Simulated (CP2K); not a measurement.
# C6H12S (cyclopentylmethylsulfide), step by step, part 3 of 3

CP2K 2026.2. Earlier steps stand in the parts before.

### 4 A band of images between two shapes at PM3 (band type IT-NEB, end cart set, images 5, spring 0.01 Eh/bohr^2) (run 3)

File start.xyz:

```xyz
19

C      9.870035     6.615944     6.972172
S      9.466363     8.364811     6.815902
C      9.006423     8.820372     8.533358
C      8.994092    10.342502     8.659628
C      7.947241    10.667491     9.720067
C      6.997465     9.474171     9.788336
C      7.610662     8.353470     8.951142
H     10.262486     6.276879     6.005970
H     10.634345     6.420707     7.732972
H      8.997717     5.998801     7.214984
H      9.766107     8.386389     9.222546
H      9.990579    10.738642     8.927372
H      8.733884    10.811792     7.689462
H      8.426784    10.842838    10.701568
H      7.411279    11.604025     9.481826
H      5.993638     9.740950     9.409122
H      6.840038     9.152438    10.834370
H      6.987984     8.140538     8.060427
H      7.659836     7.403347     9.514388
```

File end.xyz:

```xyz
19

C      9.869868     6.694969     6.984552
S      9.371436     8.415998     6.796666
C      8.978945     8.901588     8.522750
C      8.972818    10.425282     8.628562
C      7.969461    10.765158     9.725670
C      7.019654     9.575809     9.843626
C      7.598881     8.443156     8.998320
H     10.706362     6.567517     7.681130
H      9.053167     6.050789     7.329118
H     10.192044     6.331412     6.001365
H      9.763286     8.476335     9.189300
H      9.979433    10.823605     8.851256
H      8.674892    10.881796     7.663385
H      8.488030    10.948234    10.685694
H      7.427610    11.701199     9.499320
H      6.003290     9.840846     9.498104
H      6.899876     9.267606    10.898634
H      6.943008     8.220754     8.134144
H      7.667337     7.500019     9.571154
```

File run.inp:

```
&GLOBAL
    PROJECT run
    RUN_TYPE BAND
    PRINT_LEVEL LOW
&END GLOBAL
&FORCE_EVAL
    METHOD QS
    &DFT
        &QS
            METHOD PM3
            EPS_DEFAULT 1.0E-10
            &SE
                &COULOMB
                    CUTOFF [angstrom] 50
                    RC_RANGE [angstrom] 0
                &END COULOMB
                &EXCHANGE
                    CUTOFF [angstrom] 50
                    RC_RANGE [angstrom] 0
                &END EXCHANGE
            &END SE
        &END QS
        &POISSON
            PERIODIC NONE
            POISSON_SOLVER ANALYTIC
        &END POISSON
        &SCF
            SCF_GUESS ATOMIC
            EPS_SCF 1.0E-07
            MAX_SCF 100
            ADDED_MOS 2
            &DIAGONALIZATION
                ALGORITHM STANDARD
            &END DIAGONALIZATION
            &MIXING
                METHOD DIRECT_P_MIXING
                ALPHA 0.4
            &END MIXING
        &END SCF
        &PRINT
            &MULLIKEN OFF
            &END MULLIKEN
            &HIRSHFELD OFF
            &END HIRSHFELD
        &END PRINT
    &END DFT
    &SUBSYS
        &CELL
            ABC 16.7 17.7 16.9
            PERIODIC NONE
        &END CELL
        &TOPOLOGY
            COORD_FILE_NAME start.xyz
            COORD_FILE_FORMAT XYZ
        &END TOPOLOGY
    &END SUBSYS
&END FORCE_EVAL
&MOTION
    &BAND
        BAND_TYPE IT-NEB
        NUMBER_OF_REPLICA 5
        K_SPRING 0.01
        ROTATE_FRAMES T
        ALIGN_FRAMES T
        &CONVERGENCE_CONTROL
            MAX_FORCE 0.001
            RMS_FORCE 0.0007
            MAX_DR 0.005
            RMS_DR 0.003
        &END CONVERGENCE_CONTROL
        &OPTIMIZE_BAND
            OPT_TYPE DIIS
            &DIIS
                MAX_STEPS 60
                N_DIIS 3
                NO_LS T
                STEPSIZE 1.0
                MAX_STEPSIZE 2.0
            &END DIIS
        &END OPTIMIZE_BAND
        &REPLICA
            COORD_FILE_NAME start.xyz
        &END REPLICA
        &REPLICA
            COORD_FILE_NAME end.xyz
        &END REPLICA
        &PROGRAM_RUN_INFO
            INITIAL_CONFIGURATION_INFO T
        &END PROGRAM_RUN_INFO
        &CONVERGENCE_INFO ON
        &END CONVERGENCE_INFO
    &END BAND
    &PRINT
        &RESTART OFF
        &END RESTART
        &RESTART_HISTORY OFF
        &END RESTART_HISTORY
    &END PRINT
&END MOTION
```

Launch:

```console
$ OMP_NUM_THREADS=1 cp2k.psmp run.inp > run.out
```

Log (excerpt; [...] marks lines left out):

```text
CP2K| version string:                                       CP2K version 2026.2
[...]
 GLOBAL| Method name                                                        CP2K
[...]
 GLOBAL| Run type                                                           BAND
[...]
                             - Atoms:                                         19
[...]
                             - Spherical basis functions:                     40
[...]
```

Run time: 3.6 s. Hardware: 1 thread of Intel Xeon 6975P-C (Granite Rapids), shared host; peak memory 0.19 GiB.

### 5 What came out

This closing draws on all 3 parts.

| quantity | value |
| --- | --- |
| run 1, PM3: total energy at the end | -39.79914 Eh |
| run 1, PM3: dipole moment | 1.90 D |
| run 1, PM3: heat of formation | -19.0 kcal/mol |
| run 2, PM3: total energy at the end | -39.79915 Eh |

**Reading.** The optimisation (run 1, PM3) took 19 steps. The optimisation (run 2, PM3) took 42 steps. At PM3: The measured heat of formation at 298 K is -15.5 kcal/mol (CRC Handbook of Chemistry and Physics); the method is off by -3.5 kcal/mol.
